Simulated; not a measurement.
Ti3Se: the effect of target pressure

The system is Ti3Se.

```
Se Ti
1.0
     3.19745    0.00000    0.00000
    -1.59872    2.76907    0.00000
     0.00000    0.00000    7.94275
Se Ti
1 3
Cartesian
  0.0000 0.0000 0.0000
  1.5987 0.9230 3.9714
  0.0000 1.8460 6.1390
  0.0000 1.8460 1.8038
```

The cell comes from a database or a generator and needn't be the stable form of this composition.

Alike in all runs:

| Quantity | Value |
| --- | --- |
| Program | unnamed code |
| Task | relaxation of cell and atoms |
| Functional | PBEsol |
| Potentials or basis | built-in PAW |
| Cutoff | 420 eV (not typed: the program's choice for these potentials) |
| k mesh | 10 × 10 × 4 |
| Occupations | fermi-dirac, width 0.05 eV |
| Spin | no spin polarisation |

Each run relaxes the cell or the atoms first.

```csv
target pressure,relaxed volume (Å³/atom)
0 GPa,16.90
2 GPa,16.62
5 GPa,?
10 GPa,15.70
20 GPa,14.81
30 GPa,14.11
```

What does the run with target pressure 5 GPa give?

Relaxed volume 16.25 Å³/atom.

Worked out: In Murnaghan's law V^(-B') rises as a straight line in P. The other rows fit best with B' = 3.5, V0 = 16.90 Å³/atom and B0 = 119 GPa, which gives 16.25 Å³/atom at 5 GPa, against the run's 16.25.

Caveats: the plane-wave basis is chosen anew once the cell has moved, so the energies of steps on either side of that aren't comparable; the PAW data sets come from PBE, with cores solved anew for the run's functional, which leaves a small shift of forces and pressure; the volume moved by over 15 % (some runs).

Time and hardware: 6 timed runs behind this (PBEsol cell relaxation; inputs of 4 atoms) took 29 to 42 s of wall time each (median 31 s), on 2 threads of Arm Neoverse V1. Launch command: `dft run input.yaml --threads 2 --pin off --max-ram 5632MiB --backend cpu --events-out ev --progress --plain --runs-dir out`. The hosts were shared, and the program was a development build.
